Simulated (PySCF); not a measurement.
# Ways to converge the SCF of LiBi (triplet)

Do solver options change the result for LiBi (triplet), or only the number of cycles?

Method: each script names its method and basis; program: PySCF 2.14.0.

2 further runs of the same task are left out: 2 that didn't finish.

### 1 Where the work starts

LiBi (triplet): 2 atoms, charge 0, spin multiplicity 3.

Bond lengths: Li1–Bi2 2.745 Å.

### 2 The base run

The input, input.py:

```python
from pyscf import gto, dft

mol = gto.M(
    atom='Li 0 0 0; Bi 0 0 2.745',
    basis='sbkjc',
    ecp={'Li': 'sbkjc', 'Bi': 'sbkjc'},
    charge=0,
    spin=2,
    verbose=4,
)
mf = dft.UKS(mol, xc='o3lyp')
mf.kernel()
mf.dip_moment()
print('orbital energies (hartree):', [e[max(0, n-3):n+3].round(4) for e, n in zip(mf.mo_energy, mol.nelec)])
```

Launch:

```console
OMP_NUM_THREADS=1 python input.py
```

Its log is not repeated here.

Base result: E(SCF) = -5.694723 Eh, 8 cycles, ⟨S²⟩ = 2.010, μ = 6.09 D.

The bond length is a typed value, not an optimised one. The triplet is typed in the script; nothing here shows that it is the ground state.

### 3 Damping 0.5

Run 1 changes damping: none → 0.5.

Changes to input.py since step 2:

```diff
@@ -11,2 +11,4 @@
 mf = dft.UKS(mol, xc='o3lyp')
+mf.damp = 0.5
+mf.diis_start_cycle = 8
 mf.kernel()
```

Launch:

```console
OMP_NUM_THREADS=1 python input.py
```

The program printed:

```text
PySCF version 2.14.0

[INPUT] verbose = 4
[INPUT] num. atoms = 2
[INPUT] num. electrons = 6
[INPUT] charge = 0
[INPUT] spin (= nelec alpha-beta = 2S) = 2
[INPUT] symmetry False subgroup None
[INPUT] Mole.unit = angstrom
[INPUT] Symbol           X                Y                Z      unit          X                Y                Z       unit  Magmom
[INPUT]  1 Li     0.000000000000   0.000000000000   0.000000000000 AA    0.000000000000   0.000000000000   0.000000000000 Bohr   0.0
[INPUT]  2 Bi     0.000000000000   0.000000000000   2.745000000000 AA    0.000000000000   0.000000000000   5.187298211931 Bohr   0.0

nuclear repulsion = 0.963892916065574
number of shells = 8
number of NR pGTOs = 36
number of NR cGTOs = 16
basis = sbkjc
ecp = {'Li': 'sbkjc', 'Bi': 'sbkjc'}

******** <class 'pyscf.dft.uks.UKS'> ********
method = UKS
initial guess = minao
damping factor = 0.5
level_shift factor = 0
DIIS = <class 'pyscf.scf.diis.CDIIS'>
diis_start_cycle = 8
diis_space = 8
diis_damp = 0
SCF conv_tol = 1e-09
SCF conv_tol_grad = None
SCF max_cycles = 50
direct_scf = True
direct_scf_tol = 1e-13
number electrons alpha = 4  beta = 2
XC library pyscf.dft.libxc version 7.0.0
    S. Lehtola, C. Steigemann, M. J.T. Oliveira, and M. A.L. Marques.,  SoftwareX 7, 1–5 (2018)
XC functionals = o3lyp
    W.-M. Hoe, A. J. Cohen, and N. C. Handy.,  Chem. Phys. Lett. 341, 319–328 (2001)
    A. J. Cohen and N. C. Handy.,  Mol. Phys. 99, 607 (2001)
radial grids:
    Treutler-Ahlrichs [JCP 102, 346 (1995); DOI:10.1063/1.469408] (M4) radial grids

becke partition: Becke, JCP 88, 2547 (1988); DOI:10.1063/1.454033
pruning grids: <function nwchem_prune>
grids dens level: 3
symmetrized grids: False
atomic radii adjust function: <function treutler_atomic_radii_adjust>
small_rho_cutoff = 0
Set gradient conv threshold to 3.16228e-05
tot grids = 37168
init E= -5.55534536219699
[... the frontier-level lines of each cycle are left out ...]

cycle= 1 E= -5.69208759024791  delta_E= -0.137  |g|= 0.0285  |ddm|= 1.28
cycle= 2 E= -5.69411217851607  delta_E= -0.00202  |g|= 0.0118  |ddm|= 0.141
cycle= 3 E= -5.69449488749146  delta_E= -0.000383  |g|= 0.00662  |ddm|= 0.0523
cycle= 4 E= -5.69462742366878  delta_E= -0.000133  |g|= 0.00396  |ddm|= 0.0291
cycle= 5 E= -5.69467959685176  delta_E= -5.22e-05  |g|= 0.00249  |ddm|= 0.0177
cycle= 6 E= -5.69470211666995  delta_E= -2.25e-05  |g|= 0.00164  |ddm|= 0.0114
cycle= 7 E= -5.69471252300384  delta_E= -1.04e-05  |g|= 0.00111  |ddm|= 0.00771
cycle= 8 E= -5.69472086314576  delta_E= -8.34e-06  |g|= 0.000455  |ddm|= 0.0107
cycle= 9 E= -5.69472241628602  delta_E= -1.55e-06  |g|= 0.000203  |ddm|= 0.00462
cycle= 10 E= -5.6947228209607  delta_E= -4.05e-07  |g|= 1.29e-05  |ddm|= 0.00375
cycle= 11 E= -5.69472282154471  delta_E= -5.84e-10  |g|= 8.93e-06  |ddm|= 0.000148
Extra cycle  E= -5.69472282156736  delta_E= -2.27e-11  |g|= 8.82e-06  |ddm|= 8.06e-05
converged SCF energy = -5.69472282156736  <S^2> = 2.0098468  2S+1 = 3.0065574
Dipole moment(X, Y, Z, Debye): -0.00000, -0.00000, -6.08619
orbital energies (hartree): [array([-0.1713, -0.166 , -0.166 , -0.0649, -0.017 , -0.017 ]), array([-0.4703, -0.1515, -0.0902, -0.0902, -0.0621])]
```

It took 1 s on 1 thread of Intel Xeon 6975P-C, shared host; peak memory 0.14 GiB.

Result: E(SCF) = -5.694723 Eh (no change), 11 cycles, ⟨S²⟩ = 2.010, μ = 6.09 D.

The script also starts DIIS later, which adds to the count of cycles.

### 4 Convergence threshold 1e-16 hartree

Run 2 changes convergence threshold: default → 1e-16 hartree.

Changes to input.py since step 2:

```diff
@@ -11,2 +11,3 @@
 mf = dft.UKS(mol, xc='o3lyp')
+mf.conv_tol = 1e-16
 mf.kernel()
```

Launch:

```console
OMP_NUM_THREADS=1 python input.py
```

The program printed:

```text
PySCF version 2.14.0

[INPUT] verbose = 4
[INPUT] num. atoms = 2
[INPUT] num. electrons = 6
[INPUT] charge = 0
[INPUT] spin (= nelec alpha-beta = 2S) = 2
[INPUT] symmetry False subgroup None
[INPUT] Mole.unit = angstrom
[INPUT] Symbol           X                Y                Z      unit          X                Y                Z       unit  Magmom
[INPUT]  1 Li     0.000000000000   0.000000000000   0.000000000000 AA    0.000000000000   0.000000000000   0.000000000000 Bohr   0.0
[INPUT]  2 Bi     0.000000000000   0.000000000000   2.745000000000 AA    0.000000000000   0.000000000000   5.187298211931 Bohr   0.0

nuclear repulsion = 0.963892916065574
number of shells = 8
number of NR pGTOs = 36
number of NR cGTOs = 16
basis = sbkjc
ecp = {'Li': 'sbkjc', 'Bi': 'sbkjc'}

******** <class 'pyscf.dft.uks.UKS'> ********
method = UKS
initial guess = minao
damping factor = 0
level_shift factor = 0
DIIS = <class 'pyscf.scf.diis.CDIIS'>
diis_start_cycle = 1
diis_space = 8
diis_damp = 0
SCF conv_tol = 1e-16
SCF conv_tol_grad = None
SCF max_cycles = 50
direct_scf = True
direct_scf_tol = 1e-13
number electrons alpha = 4  beta = 2
XC library pyscf.dft.libxc version 7.0.0
    S. Lehtola, C. Steigemann, M. J.T. Oliveira, and M. A.L. Marques.,  SoftwareX 7, 1–5 (2018)
XC functionals = o3lyp
    W.-M. Hoe, A. J. Cohen, and N. C. Handy.,  Chem. Phys. Lett. 341, 319–328 (2001)
    A. J. Cohen and N. C. Handy.,  Mol. Phys. 99, 607 (2001)
radial grids:
    Treutler-Ahlrichs [JCP 102, 346 (1995); DOI:10.1063/1.469408] (M4) radial grids

becke partition: Becke, JCP 88, 2547 (1988); DOI:10.1063/1.454033
pruning grids: <function nwchem_prune>
grids dens level: 3
symmetrized grids: False
atomic radii adjust function: <function treutler_atomic_radii_adjust>
small_rho_cutoff = 0
Set gradient conv threshold to 1e-08
tot grids = 37168
init E= -5.55534536219699
[... the frontier-level lines of each cycle are left out ...]

cycle= 1 E= -5.69208759024791  delta_E= -0.137  |g|= 0.0285  |ddm|= 1.28
cycle= 2 E= -5.69381312030723  delta_E= -0.00173  |g|= 0.0199  |ddm|= 0.288
cycle= 3 E= -5.69463867781168  delta_E= -0.000826  |g|= 0.00495  |ddm|= 0.107
cycle= 4 E= -5.69471479551383  delta_E= -7.61e-05  |g|= 0.00108  |ddm|= 0.0312
cycle= 5 E= -5.69472181925163  delta_E= -7.02e-06  |g|= 0.00032  |ddm|= 0.0112
cycle= 6 E= -5.69472280767556  delta_E= -9.88e-07  |g|= 4.55e-05  |ddm|= 0.00543
cycle= 7 E= -5.69472282168935  delta_E= -1.4e-08  |g|= 2.7e-06  |ddm|= 0.000627
cycle= 8 E= -5.69472282173742  delta_E= -4.81e-11  |g|= 1.18e-07  |ddm|= 3.67e-05
cycle= 9 E= -5.69472282173747  delta_E= -4.97e-14  |g|= 6.94e-09  |ddm|= 1.22e-06
cycle= 10 E= -5.69472282173747  delta_E= 8.88e-16  |g|= 3.33e-09  |ddm|= 3.79e-08
cycle= 11 E= -5.69472282173748  delta_E= -2.66e-15  |g|= 2.66e-09  |ddm|= 9.85e-09
cycle= 12 E= -5.69472282173747  delta_E= 2.66e-15  |g|= 1.99e-09  |ddm|= 1.13e-08
cycle= 13 E= -5.69472282173747  delta_E= 6.22e-15  |g|= 1.77e-09  |ddm|= 3.25e-09
cycle= 14 E= -5.69472282173747  delta_E= -5.33e-15  |g|= 6.43e-09  |ddm|= 5.71e-08
cycle= 15 E= -5.69472282173747  delta_E= -8.88e-16  |g|= 4.95e-09  |ddm|= 8.73e-09
cycle= 16 E= -5.69472282173747  delta_E= -1.78e-15  |g|= 1.07e-09  |ddm|= 5.48e-08
cycle= 17 E= -5.69472282173747  delta_E=    0  |g|= 7.72e-10  |ddm|= 1.76e-09
Extra cycle  E= -5.69472282173747  delta_E= 2.66e-15  |g|= 6.11e-10  |ddm|= 7.85e-09
converged SCF energy = -5.69472282173747  <S^2> = 2.0098475  2S+1 = 3.0065579
Dipole moment(X, Y, Z, Debye): -0.00000, -0.00000, -6.08656
orbital energies (hartree): [array([-0.1713, -0.166 , -0.166 , -0.0649, -0.017 , -0.017 ]), array([-0.4703, -0.1515, -0.0902, -0.0902, -0.0621])]
```

Wall time 1.2 s (1 thread of Intel Xeon 6975P-C, shared host).

Outcome: E(SCF) = -5.694723 Eh (no change), 17 cycles, ⟨S²⟩ = 2.010, μ = 6.09 D.

### 5 Smearing width 0.01 hartree

Run 3 changes smearing width: none → 0.01 hartree.

Changes to input.py since step 2:

```diff
@@ -1,2 +1,2 @@
-from pyscf import gto, dft
+from pyscf import gto, dft, scf
 
@@ -11,2 +11,3 @@
 mf = dft.UKS(mol, xc='o3lyp')
+mf = scf.addons.smearing_(mf, sigma=0.01, method='fermi')
 mf.kernel()
```

Launch:

```console
OMP_NUM_THREADS=1 python input.py
```

The program printed:

```text
PySCF version 2.14.0

[INPUT] verbose = 4
[INPUT] num. atoms = 2
[INPUT] num. electrons = 6
[INPUT] charge = 0
[INPUT] spin (= nelec alpha-beta = 2S) = 2
[INPUT] symmetry False subgroup None
[INPUT] Mole.unit = angstrom
[INPUT] Symbol           X                Y                Z      unit          X                Y                Z       unit  Magmom
[INPUT]  1 Li     0.000000000000   0.000000000000   0.000000000000 AA    0.000000000000   0.000000000000   0.000000000000 Bohr   0.0
[INPUT]  2 Bi     0.000000000000   0.000000000000   2.745000000000 AA    0.000000000000   0.000000000000   5.187298211931 Bohr   0.0

nuclear repulsion = 0.963892916065574
number of shells = 8
number of NR pGTOs = 36
number of NR cGTOs = 16
basis = sbkjc
ecp = {'Li': 'sbkjc', 'Bi': 'sbkjc'}

******** <class 'pyscf.scf.smearing.SmearingUKS'> ********
method = SmearingUKS
initial guess = minao
damping factor = 0
level_shift factor = 0
DIIS = <class 'pyscf.scf.diis.CDIIS'>
diis_start_cycle = 1
diis_space = 8
diis_damp = 0
SCF conv_tol = 1e-09
SCF conv_tol_grad = None
SCF max_cycles = 50
direct_scf = True
direct_scf_tol = 1e-13
number electrons alpha = 4  beta = 2
XC library pyscf.dft.libxc version 7.0.0
    S. Lehtola, C. Steigemann, M. J.T. Oliveira, and M. A.L. Marques.,  SoftwareX 7, 1–5 (2018)
XC functionals = o3lyp
    W.-M. Hoe, A. J. Cohen, and N. C. Handy.,  Chem. Phys. Lett. 341, 319–328 (2001)
    A. J. Cohen and N. C. Handy.,  Mol. Phys. 99, 607 (2001)
radial grids:
    Treutler-Ahlrichs [JCP 102, 346 (1995); DOI:10.1063/1.469408] (M4) radial grids

becke partition: Becke, JCP 88, 2547 (1988); DOI:10.1063/1.454033
pruning grids: <function nwchem_prune>
grids dens level: 3
symmetrized grids: False
atomic radii adjust function: <function treutler_atomic_radii_adjust>
small_rho_cutoff = 0
Set gradient conv threshold to 3.16228e-05
tot grids = 37168
init E= -5.55534536219699
    sigma = 0.01  Optimized mu = -0.140878510767  entropy = 3.20260188149
    Total E(T) = -5.64918547462317  Free energy = -5.68121149343806  E0 = -5.66519848403061
cycle= 1 E= -5.64918547462317  delta_E= -0.0938  |g|= 0.0489  |ddm|= 1.06
    sigma = 0.01  Optimized mu = -0.123909153198  entropy = 3.09599509531
    Total E(T) = -5.64991074227631  Free energy = -5.6808706932294  E0 = -5.66539071775285
cycle= 2 E= -5.64991074227631  delta_E= -0.000725  |g|= 0.0509  |ddm|= 0.292
    sigma = 0.01  Optimized mu = -0.135345998888  entropy = 3.10953309932
    Total E(T) = -5.65234835427228  Free energy = -5.68344368526544  E0 = -5.66789601976886
cycle= 3 E= -5.65234835427228  delta_E= -0.00244  |g|= 0.00421  |ddm|= 0.134
    sigma = 0.01  Optimized mu = -0.133509686024  entropy = 3.11341342177
    Total E(T) = -5.65232117122812  Free energy = -5.68345530544584  E0 = -5.66788823833698
cycle= 4 E= -5.65232117122812  delta_E= 2.72e-05  |g|= 0.000574  |ddm|= 0.0102
    sigma = 0.01  Optimized mu = -0.133699457967  entropy = 3.11248470493
    Total E(T) = -5.65233066917146  Free energy = -5.68345551622079  E0 = -5.66789309269613
cycle= 5 E= -5.65233066917146  delta_E= -9.5e-06  |g|= 6.32e-05  |ddm|= 0.00205
    sigma = 0.01  Optimized mu = -0.133684797767  entropy = 3.11244434682
    Total E(T) = -5.65233107510415  Free energy = -5.68345551857234  E0 = -5.66789329683825
cycle= 6 E= -5.65233107510415  delta_E= -4.06e-07  |g|= 1.42e-06  |ddm|= 0.000162
    sigma = 0.01  Optimized mu = -0.133684370085  entropy = 3.11245295802
    Total E(T) = -5.65233098899373  Free energy = -5.68345551857396  E0 = -5.66789325378385
cycle= 7 E= -5.65233098899373  delta_E= 8.61e-08  |g|= 1.36e-07  |ddm|= 5.28e-06
    sigma = 0.01  Optimized mu = -0.133684373278  entropy = 3.11245277209
    Total E(T) = -5.65233099085305  Free energy = -5.68345551857398  E0 = -5.66789325471351
cycle= 8 E= -5.65233099085305  delta_E= -1.86e-09  |g|= 1e-08  |ddm|= 3.14e-07
    sigma = 0.01  Optimized mu = -0.133684373489  entropy = 3.11245278214
    Total E(T) = -5.65233099075262  Free energy = -5.68345551857398  E0 = -5.6678932546633
cycle= 9 E= -5.65233099075262  delta_E= 1e-10  |g|= 5.49e-09  |ddm|= 1e-08
    sigma = 0.01  Optimized mu = -0.133684374367  entropy = 3.11245279253
    Total E(T) = -5.6523309906487  Free energy = -5.68345551857398  E0 = -5.66789325461134
Extra cycle  E= -5.6523309906487  delta_E= 1.04e-10  |g|= 2.02e-09  |ddm|= 1.49e-08
converged SCF energy = -5.6523309906487  <S^2> = -1.0658141e-14  2S+1 = 1
Dipole moment(X, Y, Z, Debye): -0.00000, -0.00000, -6.07019
orbital energies (hartree): [array([-0.1659, -0.1344, -0.1344, -0.0646, -0.0168, -0.0168]), array([-0.5057, -0.1659, -0.1344, -0.1344, -0.0646])]
```

Wall time 0.99 s (1 thread of Intel Xeon 6975P-C, shared host).

This run: E(SCF) = -5.652331 Eh, 9 cycles, ⟨S²⟩ = 0.000, μ = 6.07 D.

Smearing with one chemical potential does not keep the typed spin. The energy is that at the smeared occupations, without the entropy term. Smearing with one chemical potential need not keep the typed spin, and ⟨S²⟩ has no meaning at fractional occupations. Both spins end with the same levels: the smearing has lost the typed open shell.

(Continued in part 2 of 2.)
